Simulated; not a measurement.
# CrAuS2 (R3m): notebook

Runs on CrAuS2. Level: PBE. Tasks: single point.

Everything below comes from runs of the program. Logs are shortened: lines on timing, memory, paths and dates and some standing lists are left out, and cuts for length are marked.

## 1. Starting point

Symmetry: R3m, No. 160, trigonal system. The conventional cell has a = 3.482 Å, b = 3.482 Å, c = 21.463 Å, α = 90.00°, β = 90.00°, γ = 120.00°. Au (site symmetry 3m) is surrounded by 2 S at 2.31 Å. Around Cr (site symmetry 3m) lie 6 S at 2.37 to 2.38 Å. S (site symmetry 3m) has 1 Au at 2.31 Å and 3 Cr at 2.37 Å as nearest neighbours. Around S (site symmetry 3m) lie 1 Au at 2.31 Å and 3 Cr at 2.38 Å.

## 2. Single point, PBE, collinear spin, ferromagnetic start

input.yaml reads:

```yaml
crystal:
  lattice:
    - [1.74115, 1.0052534212, 7.1543333333]
    - [-1.74115, 1.0052534212, 7.1543333333]
    - [0.0, -2.0105068424, 7.1543333333]
  atoms:
    - { symbol: Au, position: [0.1673, 0.1673, 0.1673] }
    - { symbol: Cr, position: [0.6667333333, 0.6667333333, 0.6667333333], spin: 2.2 }
    - { symbol: S, position: [0.2747, 0.2747, 0.2747] }
    - { symbol: S, position: [0.0597, 0.0597, 0.0597] }
hamiltonian:
  xc: pbe
  pseudopotentials: { kind: paw }
magnetization:
  spin_polarized: true
  initial_magnetization: 2.2
  spin_locking: { lock_magnetization: hard }
kpoints:
  mp_grid: { grid: [8, 8, 8] }
scf:
  occupations: { method: fermi_dirac, width: 0.05 }
  lower_state_search: "off"
output:
  forces: true
  stress: true
  eigenvalues: true
```

Potentials or basis: built-in PAW.

On the command line:

```bash
$ dft run input.yaml --threads 2 --pin off --max-ram 5632MiB --backend cpu --events-out ev --progress --plain --runs-dir out
```

Standard output:

```text
Warning: output.stress: scf.convergence.dr2_threshold = 1e-7 eV (the SCF's general default) is looser than the 4e-10 eV advised for a printed stress (1e-10 eV for each atom of the cell: 4). What an SCF threshold leaves in a stress goes as its square root, and in the free energy as the threshold itself, and one threshold admits the most on a small cell: of the crystals measured, under no hybrid functional and no lock of the moments, on runs that ended without the residual-converged pass, on stresses that held no estimate of that error, the worst erred by over 100 MPa in a component at 1e-7 eV an atom and by under 5 at 1e-10. Set scf.convergence.dr2_threshold to 4e-10 eV or tighter. The threshold is an SCF's pass mark: one that does not reach it within its budget of iterations ends unconverged, or closes short of it on a stop that the run arms, and scf.convergence.dr2_threshold's page says what that costs each kind of run
Warning: RAYON_NUM_THREADS=2 ignored (pool sized by the plan → 2); use --threads N
basis.fft_grid_basis auto: the FFT boxes are laid along the combinations [[1, 0, -1], [0, 1, -1], [0, 0, 1]] of the cell's own vectors, 3.482, 3.482 and 7.431 Å long. The dense box has 24×24×50 points. Along the cell's own vectors, as sized, it would have 50×50×50, 4.34 times as many. Of the 6 symmetry operations that the crystal satisfies within crystal.symmetry.tolerance (time reversal apart; of a slab, those that keep its plane) the dense box along the cell's own vectors carries 6, and the one as laid loses 4 of those. basis.fft_grid_basis: typed keeps the cell's own vectors: state it where this run's energies or levels are differenced outside the engine with another run's, or held beside a run that keeps those vectors.
Engine: dft, aarch64-unknown-linux-gnu
Pseudopotentials: kind: paw
Pseudopotential: Au, paw, valence charge 19, recommended cutoff 420 eV (normal), Au.paw
Pseudopotential: Cr, paw, valence charge 14, recommended cutoff 420 eV (normal), Cr.paw
Pseudopotential: S, paw, valence charge 6, recommended cutoff 420 eV (normal), S.paw
Functional definition: PBE
  parameter kappa = 0.804
  parameter beta = 0.06672455060314922
  exchange = pbe_x(kappa = kappa, mu = beta*pi^2/3)
  correlation = pbe_c(beta = beta)
Crystal: 4 atoms, lattice volume = 75.133 Å³
Basis set: ecut = 420 eV, 1451 PW (Γ), FFT grids on a1−a3, a2−a3, a3, exchange–correlation on 48×48×100 points (8 copies of the dense FFT grid, shifted against one another)
Bands: 29, of which v1, the nominal top of the filled ones, is band 23 counted from 1 (22 counted from 0)
Symmetry: 6 space group operations
Space group: R3m (ITA 160), of the structure as read, at distance tolerance 4.2e-5 Å
Magnetic group: BNS 160.65 (UNI 1295), of the structure as read, at distance tolerance 4.2e-5 Å
k-points: 65 of 512 (time reversal used)
Non-local potential: Au, projectors of the file, l = 0: 3, l = 1: 2, l = 2: 2, l = 3: 1
Non-local potential: Cr, projectors of the file, l = 0: 3, l = 1: 2, l = 2: 3, l = 3: 1
Non-local potential: S, projectors of the file, l = 0: 2, l = 1: 2, l = 2: 2
PAW form: soft (Blöchl's): semilocal exchange-correlation on the pseudo side does not see the compensation charge
PAW one-centre angular grid: Au, 590 points (default); XC on 64 Gauss nodes
PAW one-centre angular grid: Cr, 590 points (default); XC on 64 Gauss nodes
PAW one-centre angular grid: S, 110 points (default); XC on 64 Gauss nodes
Initial density: superposition of atomic densities (chi_scale 0.1, normalization cell, long waves kept (reshape's long-wave potential 0.32 eV rms))
Starting moments: Σ|m| = 2.2 μB on 1 of 4 sites
Initial wavefunctions: pseudopotential atomic-orbital guess
Functional: x = pbe(κ = 0.804, μ = 0.2195149727645171), c = pbe(β = 0.06672455060314922)
SCF iter   1: F=—  HF=-18344.392381 eV  |F-HF|=—  |Δ(HF+E_count)|=         —  Δρ=2.25e-1 (↑1.54e-1 ↓2.25e-1)  dr2=3.73e2  dr2_m=1.13e0  M=2.200 μB ∫|m|=2.233 μB  β_m=0.30  ethr=3.10e-3  ⟨swp⟩=5.8  Hψ=16005  notcnv=0
preconditioner: auto → Kerker (q_TF=auto, 2.505 Å⁻¹)  [metal: Δε(μ)=0.015 eV  Ē_g=7.728 eV  σ=0.050 eV  W_gap=0.08  n_scr=22 (ndim 8)  ℏωp=23.1 eV  f_vac=0.000  D(μ)=5.26/eV (n_scr^D=44)]
spin=Collinear: Kerker preconditioning applied to the charge; magnetization (m = ρ↑ − ρ↓) channel mixes plain (no charge-response kernel on spin).
SCF iter   2: F=—  HF=-18340.327051 eV  |F-HF|=—  |Δ(HF+E_count)|=    4.07e0  Δρ=1.54e-1 (↑1.54e-1 ↓9.22e-2)  dr2=4.84e1  dr2_m=8.35e-1  M=2.200 μB ∫|m|=2.200 μB  β_m=0.26  ethr=3.10e-3  ⟨swp⟩=4.0  Hψ=10908  notcnv=0  defer=37
SCF iter   3: F=—  HF=-18334.217797 eV  |F-HF|=—  |Δ(HF+E_count)|=    6.11e0  Δρ=5.68e-2 (↑5.68e-2 ↓5.39e-2)  dr2=8.54e0  dr2_m=1.30e-1  M=2.200 μB ∫|m|=2.252 μB  β_m=0.45  ethr=3.10e-3  ⟨swp⟩=3.2  Hψ=9049  notcnv=0  defer=107
SCF iter   4: F=—  HF=-18333.371664 eV  |F-HF|=—  |Δ(HF+E_count)|=   8.46e-1  Δρ=3.68e-2 (↑3.68e-2 ↓1.51e-2)  dr2=5.90e0  dr2_m=1.38e-1  M=2.200 μB ∫|m|=2.645 μB  β_m=0.59  ethr=3.10e-3  ⟨swp⟩=3.0  Hψ=8801  notcnv=0  defer=104
SCF iter   5: F=—  HF=-18333.122132 eV  |F-HF|=—  |Δ(HF+E_count)|=   2.50e-1  Δρ=1.62e-2 (↑1.62e-2 ↓1.59e-2)  dr2=8.86e-1  dr2_m=1.01e-2  M=2.200 μB ∫|m|=2.494 μB  β_m=0.52  ethr=3.10e-3  ⟨swp⟩=2.3  Hψ=5879  notcnv=0  defer=116
SCF iter   6: F=—  HF=-18333.002657 eV  |F-HF|=—  |Δ(HF+E_count)|=   1.19e-1  Δρ=7.29e-3 (↑5.68e-3 ↓7.29e-3)  dr2=2.94e-1  dr2_m=5.23e-3  M=2.200 μB ∫|m|=2.619 μB  β_m=0.76  ethr=1.97e-3  ⟨swp⟩=2.0  Hψ=5302  notcnv=0  defer=119
SCF iter   7: F=—  HF=-18332.957601 eV  |F-HF|=—  |Δ(HF+E_count)|=   4.51e-2  Δρ=3.77e-3 (↑2.38e-3 ↓3.77e-3)  dr2=1.03e-1  dr2_m=9.57e-4  M=2.200 μB ∫|m|=2.714 μB  β_m=0.72  ethr=6.54e-4  ⟨swp⟩=2.6  Hψ=5540  notcnv=0  defer=123
SCF iter   8: F=—  HF=-18332.949311 eV  |F-HF|=—  |Δ(HF+E_count)|=   8.29e-3  Δρ=2.43e-3 (↑1.22e-3 ↓2.43e-3)  dr2=3.02e-2  dr2_m=8.24e-4  M=2.200 μB ∫|m|=2.718 μB  β_m=0.86  ethr=2.30e-4  ⟨swp⟩=1.9  Hψ=4402  notcnv=0  defer=121
SCF iter   9: F=—  HF=-18332.948273 eV  |F-HF|=—  |Δ(HF+E_count)|=   1.04e-3  Δρ=2.30e-3 (↑1.83e-3 ↓2.30e-3)  dr2=2.42e-2  dr2_m=9.40e-5  M=2.200 μB ∫|m|=2.721 μB  β_m=0.93  ethr=6.72e-5  ⟨swp⟩=2.0  Hψ=4608  notcnv=0  defer=121
SCF iter  10: F=—  HF=-18332.946286 eV  |F-HF|=—  |Δ(HF+E_count)|=   1.99e-3  Δρ=1.01e-3 (↑1.01e-3 ↓9.99e-4)  dr2=5.12e-3  dr2_m=3.93e-5  M=2.200 μB ∫|m|=2.707 μB  β_m=0.96  ethr=5.38e-5  ⟨swp⟩=1.0  Hψ=3766  notcnv=0  defer=121
SCF iter  11: F=—  HF=-18332.945790 eV  |F-HF|=—  |Δ(HF+E_count)|=   4.96e-4  Δρ=1.43e-4 (↑1.43e-4 ↓1.27e-4)  dr2=9.73e-5  dr2_m=2.46e-6  M=2.200 μB ∫|m|=2.696 μB  β_m=0.98  ethr=1.14e-5  ⟨swp⟩=1.3  Hψ=3760  notcnv=0  defer=120
SCF iter  12: F=—  HF=-18332.945798 eV  |F-HF|=—  |Δ(HF+E_count)|=   8.26e-6  Δρ=5.94e-5 (↑5.94e-5 ↓3.28e-5)  dr2=8.43e-6  dr2_m=2.82e-7  M=2.200 μB ∫|m|=2.693 μB  β_m=0.98  ethr=2.16e-7  ⟨swp⟩=2.0  Hψ=4867  notcnv=0  defer=120
SCF iter  13: F=—  HF=-18332.945799 eV  |F-HF|=—  |Δ(HF+E_count)|=   7.79e-7  Δρ=2.80e-5 (↑2.80e-5 ↓1.50e-5)  dr2=1.32e-6  dr2_m=4.42e-8  M=2.200 μB ∫|m|=2.693 μB  β_m=0.94  ethr=1.87e-8  ⟨swp⟩=2.6  Hψ=5772  notcnv=0  defer=120
iter 14 met the thresholds in force, and the SCF goes on: an eigenvalue changes by 1.30 meV, over its tolerance of 0.50 meV (output.eigenvalues, Limitations)
SCF iter  14: F=-18332.945799 eV  HF=-18332.945799 eV  |F-HF|=5.16e-9  |Δ(HF+E_count)|=   1.83e-7  Δρ=4.76e-6 (↑4.73e-6 ↓4.76e-6)  dr2=8.81e-8  dr2_m=4.00e-10  M=2.200 μB ∫|m|=2.693 μB  β_m=0.90  ethr=2.22e-10  ⟨swp⟩=8.8  Hψ=17263  notcnv=0
SCF iter  15: F=-18332.945799 eV  HF=-18332.945799 eV  |F-HF|=4.22e-9  |Δ(HF+E_count)|=   3.25e-8  Δρ=1.64e-6 (↑1.39e-6 ↓1.64e-6)  dr2=1.14e-8  dr2_m=1.53e-10  M=2.200 μB ∫|m|=2.693 μB  ethr=1.96e-10  ⟨swp⟩=2.0  Hψ=11323  notcnv=0
SCF 1 converged in 15 iterations: F = -18332.945799 eV  dr2 = 1.14e-8
SCF converged after 15 iterations
Stability checked in part: among states of this total moment the steps that led to this state did not find it unstable. No probe was made; neither looks for a lower state of another moment (fixed_total_moment; see scf.lower_state_search)
an eigenvalue changed by more than its tolerance at an iteration that met the thresholds in force, so the SCF went on 1 time: the last check found none over its tolerance
Magnetization: 2.2000 μB (23.6000 up, 21.4000 down)
Absolute magnetization: 2.6936 μB (∫|ρ↑−ρ↓|, with the PAW one-centre terms)
Spin contamination: 0.1292 ħ² per cell (⟨S²⟩ above its minimum at these occupations)
Per-site moments (μB) at R_I (Å): [(-0.028415936630000097, 0.9508645574955699), (2.149025871987029, 0.9787148709167481), (-0.07714939450640418, 0.9508645574955699), (-0.0782452822799363, 0.9526352549955616)]
Free energy (F): -18332.945799 eV
Harris-Foulkes:  -18332.945799 eV  (|F-HF|=4.22e-9)
Internal energy: -18332.915620 eV  (E = F + TS)
E sigma→0 (E₀):  -18332.930710 eV
Entropy (-TS):   -0.030179 eV (-7.545 meV/atom)
Fermi energy:    10.567354 (↑ 10.084744, ↓ 11.049964) eV
--- Per-component energies (eV) ---
  E_band       = -614.930258
  E_kinetic    = 1161.422695
  E_local      = -4622.011636  (includes V_loc(G=0)·N_el)
  E_nonlocal   = 210.917790
  E_hartree    = 1937.239638
  E_xc         = -560.962700
  E_vxc        = -626.944364  (∫ρ·V_xc dr)
  E_paw        = -12103.776306  (= ΣΔE_a)
  E_vpaw       = -612.800719  (= ΣTr[D̂ρ^β])
  E_aug_tail   = 0.001779  (compensation charges beyond the density's cutoff)
  E_ewald      = -4355.746880
  E_smearing   = -0.030179  (= −TS)
  E_closure    = 0.000000  (closes the sum)
  Σ components = -18332.945799   (vs F -18332.945799, Δ=0.00e0)
--- Forces (eV/Å), atoms counted from 1 ---
  atom   1  Au     0.00000000    -0.00000000    -0.04287029
  atom   2  Cr    -0.00000000     0.00000000     0.13296559
  atom   3  S      0.00000000     0.00000000     0.06422941
  atom   4  S      0.00000000    -0.00000000    -0.15431083
  max |Σ_I F_I| component: 1.39e-5 eV/Å
--- Stress (GPa, compression-positive) ---
       -1.952467      -0.000000      -0.000000
       -0.000000      -1.952467      -0.000000
       -0.000000       0.000000       2.425593
  P = ⅓ Tr σ = -0.4931 GPa (-4.931 kbar)
--- Band table (eV; the first three rows and the last of 130) ---
  k-point 0 ↑: bands = ["-94.4465", "-62.2334", "-46.2294", "-45.7248", "-45.7248", "-33.6176", "-33.6176", "-33.5135", "-4.2657", "-2.5649", "2.7627", "5.8908", "6.1378", "6.1378", "7.2743", "7.2743", "7.4493", "7.4493", "8.0306", "8.8355", "9.1146", "9.1146", "9.5532", "9.5532", "13.0665", "13.0665", "13.1668", "15.4836", "17.9414"]
  k-point 1 ↑: bands = ["-94.4464", "-62.2331", "-46.2292", "-45.7269", "-45.7254", "-33.6221", "-33.6187", "-33.5128", "-4.1083", "-2.5202", "2.9065", "5.7682", "6.0774", "6.1677", "7.2142", "7.2670", "7.3806", "7.4685", "8.2574", "8.3794", "8.6256", "8.9633", "9.6771", "9.9640", "12.4507", "12.8497", "13.3289", "16.3462", "18.0265"]
  k-point 2 ↑: bands = ["-94.4463", "-62.2323", "-46.2288", "-45.7317", "-45.7267", "-33.6331", "-33.6214", "-33.5111", "-3.6829", "-2.4206", "3.2686", "5.1547", "6.2337", "6.3092", "6.7006", "7.0595", "7.3633", "7.5976", "7.6900", "8.2786", "8.4505", "9.1224", "9.7668", "10.1484", "11.9896", "12.5331", "13.4529", "16.3064", "17.3829"]
  k-point 64 ↓: bands = ["-94.4655", "-59.8575", "-46.2606", "-45.7435", "-45.7435", "-31.2800", "-31.2312", "-31.2312", "-4.0399", "-3.1114", "4.8256", "5.0059", "5.9548", "6.7198", "6.7198", "7.0685", "7.0685", "7.2675", "7.2675", "10.1412", "10.1412", "11.2274", "11.2274", "11.8665", "13.4753", "13.4753", "13.6770", "16.5069", "17.0525"]
```

Run time: 19 s. Hardware: 2 threads of Arm Neoverse V2, shared host; peak memory 0.48 GiB.

What came out:

* Free energy: -18332.9458 eV
* Pressure: -0.5 GPa
* Largest force: 0.154 eV/Å
* Net moment: 2.20 μB per cell
* Absolute moment: 2.69 μB per cell
* Site moments: Au -0.03; Cr +2.15; S -0.08 μB

Forces in eV/Å, atoms in the order of the input:
```
Au   0.000  0.000 -0.043
Cr   0.000  0.000  0.133
S    0.000  0.000  0.064
S    0.000  0.000 -0.154
```

Caveat: the total moment is fixed, so each spin has its own Fermi level; a cell with one magnetic atom can't hold antiferromagnetic order, which such compounds often take; the thresholds are loose for stress. The run has no spin-orbit coupling, so splittings on Au are missing.

[end of part 1 of 2]
